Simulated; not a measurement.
# O on a Ta(100) slab cut from the Im-3m phase: a line through an energy map

One line of a two-coordinate grid on O on a Ta(100) slab cut from the Im-3m phase (4 atoms of substrate and one adsorbate in a 1 × 1 cell): height of O5 above the plane of Ta4 is varied, at position of O5 along the first surface vector, from above Ta4 = 0.00 Å.

Program: an electronic-structure code. Level of theory: DFT PBE, scalar-relativistic, plane waves, PAW. These are calculated values, not measurements.

4 further runs of the same task are left out: 4 set aside as unsound or not needed.

### 1 Starting point

Symmetry: P4mm, No. 99, tetragonal system. Conventional cell: a = 3.319 Å, b = 3.319 Å, c = 21.800 Å, α = 90.00°, β = 90.00°, γ = 90.00°. Around Ta (site symmetry 4mm) lie 4 Ta at 2.87 Å. Ta (site symmetry 4mm) has 9 Ta at 2.87 to 3.14 Å as nearest neighbours. Ta (site symmetry 4mm) has 8 Ta at 2.78 to 2.87 Å as nearest neighbours. Ta (site symmetry 4mm) is surrounded by 1 O at 1.87 Å. O (site symmetry 4mm) has 1 Ta at 1.87 Å as nearest neighbours.

As a file:

```
Ta O
1.0
     3.31897    0.00000    0.00000
     0.00000    3.31897    0.00000
     0.00000    0.00000   21.79966
Ta O
4 1
Cartesian
  1.6595 1.6595 4.0000
  0.0000 0.0000 5.6595
  1.6595 1.6595 7.3061
  0.0000 0.0000 8.7997
  0.0000 0.0000 10.6697
```

This is the geometry of the first run shown, built on a cell relaxed beforehand with the same method.

### 2 The scan

Atoms count from 1 in the order of the input.

O is moved along a line over the surface and along the normal, above a rigid substrate.

First coordinate, position of O5 along the first surface vector, from above Ta4: 6 values from 0.00 to 2.77 Å, periodic. Second coordinate, height of O5 above the plane of Ta4: 8 values from 1.23 to 4.11 Å.

Nothing else is relaxed. Points are written as (first, second).

### 3 The run at (0.00 Å, 1.87 Å)

A dipole layer in the vacuum cancels the field that periodic copies would set up if the slab's two faces differ.

Contents of input.yaml:

```yaml
crystal:
  lattice:
    - [3.3189671338, 0.0, 0.0]
    - [0.0, 3.3189671338, 0.0]
    - [0.0, 0.0, 21.7996559829]
  atoms:
    - { symbol: Ta, position: [0.5, 0.5, 0.1834891341] }
    - { symbol: Ta, position: [0.0, 0.0, 0.2596134348] }
    - { symbol: Ta, position: [0.5, 0.5, 0.3351487972] }
    - { symbol: Ta, position: [0.0, 0.0, 0.4036603142] }
    - { symbol: O, position: [0.0, 0.0, 0.4894414844], spin: 2.0 }
basis:
  ecutwfc: 420
kpoints:
  mp_grid: { grid: [8, 8, 1] }
hamiltonian:
  xc: pbe
  pseudopotentials: { kind: paw, paw: { folder: soft_1 } }
scf:
  occupations: { method: gaussian, width: 0.1 }
output:
  forces: true
  eigenvalues: true
  populations: true
magnetization:
  spin_polarized: true
efield:
  axis: 3
  dipole_correction: true
  ramp_width: 0.04
```

Launch:

```bash
> dft run input.yaml --threads 1 --pin off --max-ram 3072MiB --backend cpu --events-out ev --progress --plain --runs-dir out
```

Log, shortened:

```text
Warning: RAYON_NUM_THREADS=1 ignored (pool sized by the plan → 1); use --threads N
[...]
Pseudopotentials: kind: paw
Pseudopotential: Ta, paw, valence charge 13, recommended cutoff 420 eV (normal), <dir>
Pseudopotential: O, paw, valence charge 6, recommended cutoff 420 eV (normal), <dir>
Functional definition: PBE
[...]
Crystal: 5 atoms, lattice volume = 240.135 Å³
Basis set: ecut = 420 eV, 4721 PW (Γ), exchange–correlation on 48×48×300 points (8 copies of the dense FFT grid, shifted against one another)
Bands: 36, of which v1, the nominal top of the filled ones, is band 29 counted from 1 (28 counted from 0)
Symmetry: 8 space group operations
k-points: 15 of 64
[...]
Starting moments: Σ|m| = 2 μB on 1 of 5 sites
[...]
SCF iter   1: F=—  HF=-40298.914609 eV  |F-HF|=—  |Δ(HF+E_count)|=         —  Δρ=5.13e-2 (↑2.99e-2 ↓5.13e-2)  dr2=4.85e1  dr2_m=2.52e0  M=0.100 μB ∫|m|=0.407 μB  β_m=0.32  ethr=3.10e-3  p=-0.000 e·Å  D=-2.52e-8 V/Å  ΔV_dip=0.00 eV  dr2_dipole=1.48e1  V_vac-E_F(+/−)=7.42/7.42 eV  ⟨swp⟩=8.9 [...]
spin=Collinear: LDOS preconditioning applied to the charge; magnetization (m = ρ↑ − ρ↓) channel mixes plain (no charge-response kernel on spin).
[...]
density mixer auto → msr1: a metal under ldos (density of states about μ 1.66 of a free-electron gas's, 42 screened modes)
[...]
SCF iter  16: F=-40296.522215 eV  HF=-40296.522215 eV  |F-HF|=2.18e-11  |Δ(HF+E_count)|=  3.78e-10  Δρ=9.74e-8 (↑9.74e-8 ↓9.35e-8)  dr2=5.28e-11  dr2_m=1.15e-11  M=-0.000 μB ∫|m|=0.000 μB  ethr=1.00e-12  p=-0.322 e·Å  D=-2.43e-1 V/Å  ΔV_dip=5.30 eV  dr2_dipole=1.02e-11  [...]
WARN: the starting moments were not kept: the SCF closed with an absolute magnetisation of 2.3e-5 μB, where they sum to 2 μB in size (1 site). That is at most 0.1 of that sum. Measured as dr2_m measures the in/out step, that magnetisation stands 3.9e-11 eV from none, at or under the [...]
SCF converged after 16 iterations
Magnetization: -0.0000 μB (29.0000 up, 29.0000 down)
Absolute magnetization: 0.0000 μB (∫|ρ↑−ρ↓|, with the PAW one-centre terms)
Spin contamination: 0.0000 ħ² per cell (⟨S²⟩ above its minimum at these occupations)
Per-site moments (μB) at R_I (Å): [(-8.951760035477296e-6, 1.185652814102195), (1.8274948926767558e-6, 1.182603104831775), (-3.332408189198783e-7, 1.1474913563684161), (-4.3928927567211273e-7, 0.7713750000703699), (6.503226535631007e-7, 0.7713750000703699)]
Free energy (F): -40296.522215 eV
[...]
E sigma→0 (E₀):  -40296.507958 eV
Entropy (-TS):   -0.028513 eV (-5.703 meV/atom)
Fermi energy:    1.402156 eV
Dipole field:    D = -0.243003 V/Å  (p = -0.322483 e·Å, saw-weighted, corrected)
Work function:   Φ+ = 9.2610 eV   Φ− = 3.9636 eV
Levels:          The Fermi level and band energies are counted from a zero that moves with the ramp; work functions are not
[...]
--- Forces (eV/Å), atoms counted from 1 ---
  atom   1  Ta    -0.00000000     0.00000000     1.34042966
  atom   2  Ta    -0.00000000     0.00000000    -1.54062886
  atom   3  Ta    -0.00000000     0.00000000    -2.43432573
  atom   4  Ta     0.00000000     0.00000000     6.85123651
  atom   5  O     -0.00000000     0.00000000    -4.21670515
[...]
--- Band table (eV; the first three rows and the last of 30) ---
[...]
--- Löwdin populations: 5 sites ---
  site symbol       q [e]    m [muB]
     0     Ta     12.8729    -0.0000
     1     Ta     12.9299     0.0000
     2     Ta     13.0247    -0.0000
     3     Ta     12.4306    -0.0000
     4      O      6.3254     0.0000
  spilling = 0.007180 (of n_electrons = 58.000000)
```

Wall time 22 s (1 thread of Intel Xeon 6975P-C (Granite Rapids), shared host); peak memory 0.57 GiB.

Read from this run: work function 9.26 eV (top face), 3.96 eV (bottom face); dipole along +c -0.322 e·Å per cell.

### 4 The run at (0.00 Å, 2.19 Å)

input.yaml: that of step 3 with these lines changed.

```diff
@@ -10,3 +10,3 @@
     - { symbol: Ta, position: [0.0, 0.0, 0.4036603142] }
-    - { symbol: O, position: [0.0, 0.0, 0.4894414844], spin: 2.0 }
+    - { symbol: O, position: [0.0, 0.0, 0.5041206151], spin: 2.0 }
 basis:
@@ -24,2 +24,6 @@
   populations: true
+  write_density: true
+  write_potential: true
+  elf: true
+  volumetric_format: npy
 magnetization:
```

Launch:

```bash
> dft run input.yaml --threads 1 --pin off --max-ram 3072MiB --backend cpu --events-out ev --progress --plain --runs-dir out
```

Log, shortened:

```text
Warning: RAYON_NUM_THREADS=1 ignored (pool sized by the plan → 1); use --threads N
[...]
Pseudopotentials: kind: paw
Pseudopotential: Ta, paw, valence charge 13, recommended cutoff 420 eV (normal), <dir>
Pseudopotential: O, paw, valence charge 6, recommended cutoff 420 eV (normal), <dir>
Functional definition: PBE
[...]
Crystal: 5 atoms, lattice volume = 240.135 Å³
Basis set: ecut = 420 eV, 4721 PW (Γ), exchange–correlation on 48×48×300 points (8 copies of the dense FFT grid, shifted against one another)
Bands: 36, of which v1, the nominal top of the filled ones, is band 29 counted from 1 (28 counted from 0)
Symmetry: 8 space group operations
k-points: 15 of 64
[...]
Starting moments: Σ|m| = 2 μB on 1 of 5 sites
[...]
SCF iter   1: F=—  HF=-40297.912117 eV  |F-HF|=—  |Δ(HF+E_count)|=         —  Δρ=3.92e-2 (↑2.48e-2 ↓3.92e-2)  dr2=4.53e1  dr2_m=1.07e0  M=0.532 μB ∫|m|=1.004 μB  β_m=0.41  ethr=3.10e-3  p=0.000 e·Å  D=1.63e-7 V/Å  ΔV_dip=-0.00 eV  dr2_dipole=1.25e1  V_vac-E_F(+/−)=7.17/7.17 eV  ⟨swp⟩=9.1  [...]
WARN: The output density's exchange-correlation potential varies sharply where the density is thin. Do not read a vacuum level from v_tot or v_xc, or from such a field of the output density. On a cell that repeats whose density bears no net charge and no dipole along the vacuum's axis use [...]
Free energy (F): -40294.813676 eV
[...]
E sigma→0 (E₀):  -40294.800269 eV
Entropy (-TS):   -0.026815 eV (-5.363 meV/atom)
Fermi energy:    1.502155 eV
Dipole field:    D = -0.233009 V/Å  (p = -0.309219 e·Å, saw-weighted, corrected)
Work function:   Φ+ = 9.0880 eV   Φ− = 4.0085 eV
Levels:          The Fermi level and band energies are counted from a zero that moves with the ramp; work functions are not
[...]
--- Forces (eV/Å), atoms counted from 1 ---
  atom   1  Ta     0.00000000     0.00000000     1.03034533
  atom   2  Ta    -0.00000000     0.00000000    -1.18420050
  atom   3  Ta     0.00000000     0.00000000    -1.48593848
  atom   4  Ta     0.00000000     0.00000000     6.58053107
  atom   5  O      0.00000000     0.00000000    -4.94074142
[...]
--- Band table (eV; the first three rows and the last of 30) ---
[...]
--- Löwdin populations: 5 sites ---
  site symbol       q [e]    m [muB]
     0     Ta     12.8797    -0.0602
     1     Ta     12.9041     0.0349
     2     Ta     13.0129     0.0317
     3     Ta     12.4532    -0.2718
     4      O      6.3230     0.8481
  spilling = 0.007365 (of n_electrons = 58.000000)
```

Run time: 20 s. Hardware: 1 thread of Intel Xeon 6975P-C (Granite Rapids), shared host; peak memory 0.56 GiB.

This gives work function 9.09 eV (top face), 4.01 eV (bottom face); dipole along +c -0.309 e·Å per cell.

By site:

```csv
atom,moment in the atom's sphere (μB),Löwdin electrons
Ta1,-0.04,12.88
Ta2,0.03,12.90
Ta3,0.03,13.01
Ta4,-0.10,12.45
O5,0.75,6.32
```

The Löwdin counts miss 0.43 of the 58 electrons, which the atomic orbitals do not span, so they are no charges.

Density in a lattice plane of the grid's cell (edges 3.32 and 21.80 Å, at 0.000 of the third edge), which holds Ta and O.

Ten even steps from ' ' (0.00 e/Å³) to '@' (7.94 e/Å³):
```
            
            
            
            
            
            
            
            
            
@@::      ::
            
====      ==
            
..          
++==      ==
            
            
            
            
            
```
Columns run along the first of these edges and rows up along the second, over one cell in 6 and 20 even steps from the bottom left corner. Atoms in the plane (fractional): Ta at (0.00, 0.26), Ta at (0.00, 0.40), O at (0.00, 0.50).

ELF in the same plane.

Values, 12 rows by 6 columns:
```
0.00 0.00 0.00 0.00 0.00 0.00
0.00 0.00 0.00 0.00 0.00 0.00
0.00 0.00 0.00 0.00 0.00 0.00
0.00 0.00 0.00 0.00 0.00 0.00
0.16 0.10 0.02 0.00 0.02 0.10
0.40 0.79 0.42 0.03 0.42 0.79
0.33 0.75 0.17 0.35 0.17 0.75
0.31 0.47 0.52 0.41 0.52 0.47
0.21 0.74 0.16 0.38 0.16 0.74
0.55 0.55 0.44 0.35 0.44 0.55
0.30 0.26 0.20 0.18 0.20 0.26
0.01 0.01 0.01 0.01 0.01 0.01
```
Columns run along the first of these edges and rows up along the second, over one cell in 6 and 12 even steps from the bottom left corner. Atoms in the plane (fractional): Ta at (0.00, 0.26), Ta at (0.00, 0.40), O at (0.00, 0.50).

Both are smooth fields of the valence electrons: close to the nuclei they are not physical.

Spin density (up less down) in a lattice plane of the grid's cell (edges 3.32 and 21.80 Å, at 0.000 of the third edge), which holds Ta and O.

Values in e/Å³, 12 rows by 6 columns:
```
 0.00  0.00  0.00  0.00  0.00  0.00
 0.00  0.00  0.00  0.00  0.00  0.00
 0.00  0.00  0.00  0.00  0.00  0.00
 0.00  0.00  0.00  0.00  0.00  0.00
 0.00  0.00  0.00  0.00  0.00  0.00
 1.07  0.41  0.02  0.00  0.02  0.41
-0.01 -0.03 -0.02 -0.01 -0.02 -0.03
 0.00  0.00  0.00  0.00  0.00  0.00
 0.00  0.00  0.00  0.00  0.00  0.00
 0.00  0.00  0.00  0.00  0.00  0.00
 0.00  0.00  0.00  0.00  0.00  0.00
 0.00  0.00  0.00  0.00  0.00  0.00
```
Columns run along the first of these edges and rows up along the second, over one cell in 6 and 12 even steps from the bottom left corner. Atoms in the plane (fractional): Ta at (0.00, 0.26), Ta at (0.00, 0.40), O at (0.00, 0.50).

Maxima of ELF outside the ion cores: 0.89 beside O, off the lines to its neighbours, 0.6 Å from O; 0.83 in the shell around O, 0.6 Å from O; 0.67 between the atoms, 1.7 Å from Ta.

(Continued in part 2 of 2.)
